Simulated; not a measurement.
# GaP: two normal modes frozen in, part 2 of 3

How does the energy of GaP (P6_3mc, No. 186; 4 atoms in the cell) change over two coordinates at once? A grid of runs gives the map.

DFT PBE, scalar-relativistic, plane waves, PAW. Earlier steps stand in the parts before.

### 4 Reference run

The input, input.yaml:

```yaml
crystal:
  lattice:
    - [3.8814911291, 0.0, 0.0]
    - [-1.9407455645, 3.3614699223, 0.0]
    - [0.0, 0.0, 6.3942652831]
  atoms:
    - { symbol: Ga, position: [0.6666666667, 0.3333333333, 0.4999502686] }
    - { symbol: Ga, position: [0.3333333333, 0.6666666667, 0.9999502686] }
    - { symbol: P, position: [0.6666666667, 0.3333333333, 0.8740497314] }
    - { symbol: P, position: [0.3333333333, 0.6666666667, 0.3740497314] }
basis:
  ecutwfc: 420
kpoints:
  mp_grid: { grid: [9, 9, 4] }
hamiltonian:
  xc: pbe
  pseudopotentials: { kind: paw, paw: { folder: soft_1 } }
scf:
  occupations: { method: gaussian, width: 0.05 }
output:
  forces: true
  stress: true
  eigenvalues: true
```

Run with:

```console
> dft run input.yaml --threads 1 --pin off --max-ram 2048MiB --backend cpu --events-out ev --progress --plain --runs-dir out
```

Log (excerpt; [...] marks lines left out):

```text
Warning: RAYON_NUM_THREADS=1 ignored (pool sized by the plan → 1); use --threads N
[...]
Pseudopotentials: kind: paw
Pseudopotential: Ga, paw, valence charge 13, recommended cutoff 420 eV (normal), <dir>
Pseudopotential: P, paw, valence charge 5, recommended cutoff 420 eV (normal), <dir>
Functional definition: PBE
[...]
Crystal: 4 atoms, lattice volume = 83.429 Å³
[...]
  atom   1  Ga    -0.00000000    -0.00000000     0.00033283
  atom   2  Ga     0.00000000     0.00000000     0.00033283
  atom   3  P      0.00000000     0.00000000    -0.00034192
  atom   4  P      0.00000000    -0.00000000    -0.00034192
[...]
--- Stress (GPa, compression-positive) ---
        0.035203       0.000000       0.000000
        0.000000       0.035203      -0.000000
        0.000000      -0.000000       0.038679
  P = ⅓ Tr σ = 0.0364 GPa (0.364 kbar)
--- Band table (eV; the first three rows and the last of 36) ---
[... band rows left out ...]
[...]
```

Wall time 8.3 s (1 thread of Intel Xeon Platinum 8259CL at 2.50GHz (Skylake/Cascade Lake), shared host); peak memory 0.38 GiB.

### 5 Normal modes

input.yaml, as its differences from that of step 4:

```diff
@@ -20,4 +20,8 @@
 output:
-  forces: true
-  stress: true
   eigenvalues: true
+phonons:
+  method: fd
+  supercell: [1, 1, 1]
+  amplitude: 0.02
+  eigenvectors: true
+  dielectric: false
```

Run with:

```console
> dft run input.yaml --threads 1 --pin off --max-ram 2048MiB --backend cpu --events-out ev --progress --plain --runs-dir out
```

Log (excerpt; [...] marks lines left out):

```text
Warning: RAYON_NUM_THREADS=1 ignored (pool sized by the plan → 1); use --threads N
[...]
[... 4 set-up lines as earlier in the session ...]
[...]
Crystal: 4 atoms, lattice volume = 83.429 Å³
[...]
  ASR residual: 3.294e-3 → 0.000e0 eV/Å²; symmetrization residual: 3.334e-3 eV/Å²
  largest component of a force at the reference: 3.5e-4 eV/Å
  ASR residual per site (eV/Å²): 3.29e-3 3.29e-3 3.24e-3 3.24e-3
  Γ frequencies (cm⁻¹): 0.00 0.00 0.00 77.03 77.03 223.56 336.02 336.02 342.11 345.84 345.84 354.75
  density of states and harmonic sums: on the 18×18×10 q-mesh, interpolated from the force constants of a 1×1×1 supercell (no non-analytic term)
  largest difference from the sums on the solved wave vectors: F 3.65e-1 eV, S 6.23e-4 and C_V 2.58e-4 eV/K
[...]
```

It took 73 s on 1 thread of Intel Xeon Platinum 8259CL at 2.50GHz (Skylake/Cascade Lake), shared host; peak memory 0.49 GiB.

The modes, lowest first (cm⁻¹, without the LO–TO term): 1: 0, 2: 0, 3: 0, 4: 77, 5: 77, 6: 224, 7: 336, 8: 336, 9: 342, 10: 346, 11: 346, 12: 355. Three modes near zero are the rigid translations.

### 6 Plan of the scan

The energy is mapped over two normal modes frozen in (zone-centre modes of the cell shown).

First coordinate, amplitude of mode 4 (77 cm⁻¹), largest displacement: 7 values from −0.171 Å. Second coordinate, amplitude of mode 11 (346 cm⁻¹), largest displacement: 7 values from −0.123 Å.

Nothing else is relaxed (the cell and all other modes fixed). Energies count from the relaxed high-symmetry cell. Points are written as (first, second).

The patterns, per unit of each coordinate (Å):

```tsv
atom	x1	y1	z1	x2	y2	z2
Ga1	1.000	0.000	0.000	0.000	-0.444	0.000
Ga2	-1.000	0.000	0.000	0.000	-0.444	0.000
P3	-0.895	0.000	0.000	0.000	1.000	0.000
P4	0.895	0.000	0.000	0.000	1.000	0.000
```

Of the runs on the grid, 8 are shown in the steps below; the others differ only in the two coordinates.

### 7 Point (−0.057 Å, −0.123 Å)

The input, input.yaml:

```yaml
crystal:
  lattice:
    - [3.8814911291, 0.0, 0.0]
    - [-1.9407455645, 3.3614699223, 0.0]
    - [0.0, 0.0, 6.3942652831]
  atoms:
    - { symbol: Ga, position: [0.6601092159, 0.3495885878, 0.4999502686] }
    - { symbol: Ga, position: [0.3561460386, 0.6829219212, 0.9999502686] }
    - { symbol: P, position: [0.6615118745, 0.2967421983, 0.8740497314] }
    - { symbol: P, position: [0.3018969904, 0.6300755316, 0.3740497314] }
basis:
  ecutwfc: 420
kpoints:
  mp_grid: { grid: [9, 9, 4] }
hamiltonian:
  xc: pbe
  pseudopotentials: { kind: paw, paw: { folder: soft_1 } }
scf:
  occupations: { method: gaussian, width: 0.05 }
output:
  forces: true
  stress: true
  eigenvalues: true
```

Run with:

```console
> dft run input.yaml --threads 1 --pin off --max-ram 2048MiB --backend cpu --events-out ev --progress --plain --runs-dir out
```

Log (excerpt; [...] marks lines left out):

```text
Warning: RAYON_NUM_THREADS=1 ignored (pool sized by the plan → 1); use --threads N
[...]
[... 4 set-up lines as earlier in the session ...]
[...]
Crystal: 4 atoms, lattice volume = 83.429 Å³
[...]
  atom   1  Ga     0.09959487    -1.35537561     0.22962413
  atom   2  Ga    -0.08175537    -2.03903589     0.30593986
  atom   3  P     -0.04356662     2.06515928    -0.30140794
  atom   4  P      0.02572792     1.32925105    -0.23416086
[...]
--- Stress (GPa, compression-positive) ---
        0.754728       0.120890       0.093678
        0.120890       2.186522      -3.216586
        0.093678      -3.216586       0.156968
  P = ⅓ Tr σ = 1.0327 GPa (10.327 kbar)
--- Band table (eV; the first three rows and the last of 163) ---
[... band rows left out ...]
[...]
```

Wall time 31 s (1 thread of Intel Xeon Platinum 8259CL at 2.50GHz (Skylake/Cascade Lake), shared host); peak memory 0.54 GiB.

That is 306 meV from the zero.

### 8 Grid point (−0.057 Å, −0.041 Å)

The input, input.yaml:

```yaml
crystal:
  lattice:
    - [3.8814911291, 0.0, 0.0]
    - [-1.9407455645, 3.3614699223, 0.0]
    - [0.0, 0.0, 6.3942652831]
  atoms:
    - { symbol: Ga, position: [0.6546907977, 0.3387517515, 0.4999502686] }
    - { symbol: Ga, position: [0.3507276204, 0.6720850848, 0.9999502686] }
    - { symbol: P, position: [0.6737089195, 0.3211362883, 0.8740497314] }
    - { symbol: P, position: [0.3140940355, 0.6544696216, 0.3740497314] }
basis:
  ecutwfc: 420
kpoints:
  mp_grid: { grid: [9, 9, 4] }
hamiltonian:
  xc: pbe
  pseudopotentials: { kind: paw, paw: { folder: soft_1 } }
scf:
  occupations: { method: gaussian, width: 0.05 }
output:
  forces: true
  stress: true
  eigenvalues: true
  write_density: true
  write_potential: true
  elf: true
  volumetric_format: npy
```

Run with:

```console
> dft run input.yaml --threads 1 --pin off --max-ram 2048MiB --backend cpu --events-out ev --progress --plain --runs-dir out
```

Log:

```text
Warning: RAYON_NUM_THREADS=1 ignored (pool sized by the plan → 1); use --threads N
[... 9 set-up lines as earlier in the session ...]
Crystal: 4 atoms, lattice volume = 83.429 Å³
Basis set: ecut = 420 eV, 1665 PW (Γ), exchange–correlation on 54×54×90 points (8 copies of the dense FFT grid, shifted against one another)
Bands: 22, of which v1, the nominal top of the filled ones, is band 18 counted from 1 (17 counted from 0)
Symmetry: 1 space group operations
Space group: P1 (ITA 1), of the structure as read, at distance tolerance 4.4e-5 Å
k-points: 163 of 324 (time reversal used)
[... 8 set-up lines as earlier in the session ...]
SCF iter   1: F=—  HF=-9079.344057 eV  |F-HF|=—  |Δ(HF+E_count)|=         —  Δρ=4.54e-2  dr2=1.39e0  ethr=3.10e-3  ⟨swp⟩=6.9  Hψ=19153  notcnv=0
preconditioner: auto → Resta (q_TF=auto, 2.372 Å⁻¹)  ε∞=4.2  [insulator: Δε(μ)=1.468 eV  Ē_g=13.638 eV  σ=0.050 eV  W_gap=1.00  n_scr=22 (ndim 8)  ℏωp=24.4 eV  f_vac=0.000  D(μ)=0.00/eV (n_scr^D=0)  ε∞_Penn≈4.2]
SCF iter   2: F=—  HF=-9079.103780 eV  |F-HF|=—  |Δ(HF+E_count)|=   2.40e-1  Δρ=2.58e-2  dr2=4.00e-1  ethr=3.10e-3  ⟨swp⟩=2.0  Hψ=5542  notcnv=0
SCF iter   3: F=—  HF=-9079.060520 eV  |F-HF|=—  |Δ(HF+E_count)|=   4.33e-2  Δρ=4.87e-3  dr2=2.26e-2  ethr=1.11e-3  ⟨swp⟩=3.0  Hψ=7174  notcnv=0
SCF iter   4: F=—  HF=-9079.050275 eV  |F-HF|=—  |Δ(HF+E_count)|=   1.02e-2  Δρ=2.15e-3  dr2=5.86e-3  ethr=6.28e-5  ⟨swp⟩=2.1  Hψ=7184  notcnv=0
SCF iter   5: F=—  HF=-9079.050654 eV  |F-HF|=—  |Δ(HF+E_count)|=   3.79e-4  Δρ=9.36e-4  dr2=9.35e-4  ethr=1.63e-5  ⟨swp⟩=2.0  Hψ=6951  notcnv=0
SCF iter   6: F=—  HF=-9079.051970 eV  |F-HF|=—  |Δ(HF+E_count)|=   1.32e-3  Δρ=1.21e-4  dr2=1.71e-5  ethr=2.60e-6  ⟨swp⟩=2.2  Hψ=5231  notcnv=0
SCF iter   7: F=—  HF=-9079.052024 eV  |F-HF|=—  |Δ(HF+E_count)|=   5.44e-5  Δρ=3.73e-5  dr2=1.23e-6  ethr=4.76e-8  ⟨swp⟩=2.9  Hψ=7275  notcnv=0
SCF iter   8: F=-9079.052029 eV  HF=-9079.052029 eV  |F-HF|=7.16e-8  |Δ(HF+E_count)|=   4.81e-6  Δρ=5.88e-6  dr2=3.32e-8  ethr=2.78e-10  ⟨swp⟩=11.4  Hψ=30876  notcnv=0
SCF 1 converged in 8 iterations: F = -9079.052029 eV  dr2 = 3.32e-8
SCF converged after 8 iterations
Free energy (F): -9079.052029 eV
Harris-Foulkes:  -9079.052029 eV  (|F-HF|=7.16e-8)
Internal energy: -9079.052029 eV  (E = F + TS)
E sigma→0 (E₀):  -9079.052029 eV
Fermi energy:    7.476288 eV
--- Per-component energies (eV) ---
  E_band       = -128.062824
  E_kinetic    = 359.855286
  E_local      = -3396.401542  (includes V_loc(G=0)·N_el)
  E_nonlocal   = -120.420648
  E_hartree    = 2046.798599
  E_xc         = -271.824126
  E_vxc        = -233.189035  (∫ρ·V_xc dr)
  E_paw        = -5100.509020  (= ΣΔE_a)
  E_vpaw       = -831.502187  (= ΣTr[D̂ρ^β])
  E_aug_tail   = -0.000430  (compensation charges beyond the density's cutoff)
  E_ewald      = -2596.550149
  E_smearing   = -0.000000  (= −TS)
  E_closure    = 0.000000  (closes the sum)
  Σ components = -9079.052029   (vs F -9079.052029, Δ=0.00e0)
--- Forces (eV/Å), atoms counted from 1 ---
  atom   1  Ga     0.09045420    -0.52475783     0.03849667
  atom   2  Ga    -0.08470165    -0.59440361     0.04130185
  atom   3  P     -0.03798187     0.59950319    -0.04128372
  atom   4  P      0.03222733     0.51965346    -0.03853318
  max |Σ_I F_I| component: 1.84e-5 eV/Å
--- Stress (GPa, compression-positive) ---
        0.092471       0.129195       0.030750
        0.129195       0.283968      -1.039469
        0.030750      -1.039469      -0.030620
  P = ⅓ Tr σ = 0.1153 GPa (1.153 kbar)
--- Band table (eV; the first three rows and the last of 163) ---
  k-point 0: bands = ["-7.8694", "-7.7999", "-7.7942", "-7.7913", "-7.7783", "-7.7753", "-7.7162", "-7.7124", "-7.6982", "-7.6942", "-5.5792", "-3.6269", "0.2302", "5.5776", "5.5894", "6.5878", "6.7762", "6.8683", "8.0843", "8.3842", "10.3687", "10.5366"]
  k-point 1: bands = ["-7.8595", "-7.8102", "-7.7928", "-7.7908", "-7.7802", "-7.7776", "-7.7127", "-7.7098", "-7.6997", "-7.6971", "-5.3871", "-4.0836", "1.0467", "5.0067", "5.7096", "5.7244", "6.5634", "6.6258", "8.2786", "9.3016", "10.5854", "10.6984"]
  k-point 2: bands = ["-7.8358", "-7.8346", "-7.7914", "-7.7894", "-7.7821", "-7.7805", "-7.7050", "-7.7048", "-7.7041", "-7.7037", "-4.8414", "-4.8412", "2.8511", "2.8519", "5.9639", "5.9713", "6.2681", "6.2746", "8.8298", "8.8307", "11.0157", "11.0204"]
  k-point 162: bands = ["-7.8884", "-7.8714", "-7.7729", "-7.7670", "-7.7533", "-7.7487", "-7.7213", "-7.7113", "-7.7024", "-7.6922", "-3.8603", "-2.9702", "0.3402", "1.3914", "3.2433", "3.9948", "4.9464", "5.2092", "8.9571", "9.5453", "10.6896", "11.3174"]
```

It took 37 s on 1 thread of Intel Xeon Platinum 8259CL at 2.50GHz (Skylake/Cascade Lake), shared host; peak memory 0.55 GiB.

Density in a lattice plane of the grid's cell (edges 3.88 and 6.39 Å, at 0.321 of the third edge), which holds Ga and P.

Values in e/Å³, 12 rows by 8 columns:
```
 0.29  0.16  0.18  0.35  0.71  0.37  0.46  0.64
 0.22  0.10  0.11  0.28  0.63  0.37  0.44  0.56
 0.11  0.05  0.05  0.15  0.42  0.72  0.67  0.33
 0.07  0.03  0.04  0.11  0.29  0.49  0.42  0.19
 0.10  0.07  0.08  0.19  0.73  3.68  1.44  0.28
 0.22  0.17  0.18  0.34  2.58 38.05  9.28  0.52
 0.28  0.29  0.29  0.33  0.75  3.70  1.43  0.37
 0.22  0.25  0.24  0.19  0.19  0.24  0.20  0.18
 0.11  0.14  0.13  0.09  0.06  0.04  0.05  0.07
 0.07  0.09  0.08  0.06  0.05  0.04  0.04  0.05
 0.11  0.12  0.12  0.11  0.13  0.15  0.14  0.12
 0.21  0.18  0.18  0.24  0.41  0.53  0.52  0.36
```
Columns run along the first of these edges and rows up along the second, over one cell in 8 and 12 even steps from the bottom left corner. Atoms in the plane (fractional): Ga at (0.65, 0.50), P at (0.67, 0.87).

ELF in the same plane.

Ten even steps from ' ' (0.01) to '@' (0.90):
```
##==::--==##@@@@**----##@@@@
##==::--++%%@@%%--    ==@@@@
##==::::==##%%##::    --%%%%
**--....--**##%%**++++##%%##
==..    ..==##%%@@@@@@@@%%**
::      ..::++##%%@@@@%%##==
..      ..::--============::
........::::::::::..::::::::
------------::..      ..::::
++++++**++==::..      ..::--
##########++--..      ..--==
##########**==::::..::::--**
##########**==--::::::::==**
++******++==--::::..::::--==
==++++++==::....        ..::
::------::..              ..
..::::::....                
..::::::::::::::------::::::
--::::::::==++************==
++--::::--**%%%%%%####%%%%##
```
Columns run along the first of these edges and rows up along the second, over one cell in 14 and 20 even steps from the bottom left corner. Atoms in the plane (fractional): Ga at (0.65, 0.50), P at (0.67, 0.87).

Both are smooth fields of the valence electrons: close to the nuclei they are not physical.

Outside the cores ELF peaks at 0.91 on the P–Ga line, 0.9 Å from P.

On the map this point reads 40 meV.

### 9 The run at (−0.171 Å, −0.123 Å)

The input, input.yaml:

```yaml
crystal:
  lattice:
    - [3.8814911291, 0.0, 0.0]
    - [-1.9407455645, 3.3614699223, 0.0]
    - [0.0, 0.0, 6.3942652831]
  atoms:
    - { symbol: Ga, position: [0.6307390599, 0.3495885878, 0.4999502686] }
    - { symbol: Ga, position: [0.3855161946, 0.6829219212, 0.9999502686] }
    - { symbol: P, position: [0.6877934252, 0.2967421983, 0.8740497314] }
    - { symbol: P, position: [0.2756154397, 0.6300755316, 0.3740497314] }
basis:
  ecutwfc: 420
kpoints:
  mp_grid: { grid: [9, 9, 4] }
hamiltonian:
  xc: pbe
  pseudopotentials: { kind: paw, paw: { folder: soft_1 } }
scf:
  occupations: { method: gaussian, width: 0.05 }
output:
  forces: true
  stress: true
  eigenvalues: true
```

Run with:

```console
> dft run input.yaml --threads 1 --pin off --max-ram 2048MiB --backend cpu --events-out ev --progress --plain --runs-dir out
```

Log (excerpt; [...] marks lines left out):

```text
[...]
SCF converged after 9 iterations
Free energy (F): -9078.728657 eV
[...]
E sigma→0 (E₀):  -9078.728657 eV
Fermi energy:    7.597161 eV
[...]
--- Forces (eV/Å), atoms counted from 1 ---
  atom   1  Ga     0.30712291    -1.38239357     0.30885054
  atom   2  Ga    -0.25066585    -2.02589206     0.38567726
  atom   3  P     -0.14417146     2.06925883    -0.38456223
  atom   4  P      0.08771690     1.33902270    -0.30996771
[...]
--- Stress (GPa, compression-positive) ---
        0.515678       0.371455       0.275907
        0.371455       2.295422      -3.226675
        0.275907      -3.226675      -0.441508
  P = ⅓ Tr σ = 0.7899 GPa (7.899 kbar)
--- Band table (eV; the first three rows and the last of 163) ---
[... band rows left out ...]
[...]
```

Run time: 31 s. Hardware: 1 thread of Intel Xeon Platinum 8259CL at 2.50GHz (Skylake/Cascade Lake), shared host; peak memory 0.55 GiB.

On the map this point reads 363 meV.

### 10 The run at (−0.171 Å, −0.082 Å)

The input, input.yaml:

```yaml
crystal:
  lattice:
    - [3.8814911291, 0.0, 0.0]
    - [-1.9407455645, 3.3614699223, 0.0]
    - [0.0, 0.0, 6.3942652831]
  atoms:
    - { symbol: Ga, position: [0.6280298508, 0.3441701697, 0.4999502686] }
    - { symbol: Ga, position: [0.3828069855, 0.677503503, 0.9999502686] }
    - { symbol: P, position: [0.6938919477, 0.3089392433, 0.8740497314] }
    - { symbol: P, position: [0.2817139622, 0.6422725766, 0.3740497314] }
basis:
  ecutwfc: 420
kpoints:
  mp_grid: { grid: [9, 9, 4] }
hamiltonian:
  xc: pbe
  pseudopotentials: { kind: paw, paw: { folder: soft_1 } }
scf:
  occupations: { method: gaussian, width: 0.05 }
output:
  forces: true
  stress: true
  eigenvalues: true
```

Run with:

```console
> dft run input.yaml --threads 1 --pin off --max-ram 2048MiB --backend cpu --events-out ev --progress --plain --runs-dir out
```

Log (excerpt; [...] marks lines left out):

```text
[...]
SCF converged after 8 iterations
Free energy (F): -9078.896252 eV
[...]
E sigma→0 (E₀):  -9078.896252 eV
Fermi energy:    7.568981 eV
[...]
--- Forces (eV/Å), atoms counted from 1 ---
  atom   1  Ga     0.29213592    -1.00047043     0.19565323
  atom   2  Ga    -0.25522662    -1.25610803     0.21855721
  atom   3  P     -0.13568931     1.28669705    -0.21961159
  atom   4  P      0.09877628     0.96987190    -0.19461848
[...]
--- Stress (GPa, compression-positive) ---
        0.109484       0.386522       0.182237
        0.386522       1.102627      -2.108465
        0.182237      -2.108465      -0.592524
  P = ⅓ Tr σ = 0.2065 GPa (2.065 kbar)
--- Band table (eV; the first three rows and the last of 163) ---
[... band rows left out ...]
[...]
```

Run time: 31 s. Hardware: 1 thread of Intel Xeon Platinum 8259CL at 2.50GHz (Skylake/Cascade Lake), shared host; peak memory 0.54 GiB.

On the map this point reads 196 meV.

### 11 Point (0.000 Å, −0.123 Å)

The input, input.yaml:

```yaml
crystal:
  lattice:
    - [3.8814911291, 0.0, 0.0]
    - [-1.9407455645, 3.3614699223, 0.0]
    - [0.0, 0.0, 6.3942652831]
  atoms:
    - { symbol: Ga, position: [0.6747942939, 0.3495885878, 0.4999502686] }
    - { symbol: Ga, position: [0.3414609606, 0.6829219212, 0.9999502686] }
    - { symbol: P, position: [0.6483710991, 0.2967421983, 0.8740497314] }
    - { symbol: P, position: [0.3150377658, 0.6300755316, 0.3740497314] }
basis:
  ecutwfc: 420
kpoints:
  mp_grid: { grid: [9, 9, 4] }
hamiltonian:
  xc: pbe
  pseudopotentials: { kind: paw, paw: { folder: soft_1 } }
scf:
  occupations: { method: gaussian, width: 0.05 }
output:
  forces: true
  stress: true
  eigenvalues: true
```

Run with:

```console
> dft run input.yaml --threads 1 --pin off --max-ram 2048MiB --backend cpu --events-out ev --progress --plain --runs-dir out
```

Log (excerpt; [...] marks lines left out):

```text
[...]
SCF converged after 9 iterations
Free energy (F): -9078.792437 eV
[...]
E sigma→0 (E₀):  -9078.792437 eV
Fermi energy:    7.557549 eV
[...]
--- Forces (eV/Å), atoms counted from 1 ---
  atom   1  Ga    -0.00000000    -1.35184394     0.21892362
  atom   2  Ga    -0.00000000    -2.04062466     0.29514259
  atom   3  P      0.00000000     2.06441786    -0.29014962
  atom   4  P      0.00000000     1.32804918    -0.22392087
[...]
--- Stress (GPa, compression-positive) ---
        0.783587       0.000000      -0.000000
        0.000000       2.172013      -3.215644
       -0.000000      -3.215644       0.240278
  P = ⅓ Tr σ = 1.0653 GPa (10.653 kbar)
--- Band table (eV; the first three rows and the last of 95) ---
[... band rows left out ...]
[...]
```

Run time: 18 s. Hardware: 1 thread of Intel Xeon Platinum 8259CL at 2.50GHz (Skylake/Cascade Lake), shared host; peak memory 0.46 GiB.

Energy on the map's scale: 299 meV.

(Part 2 of 3 ends here.)
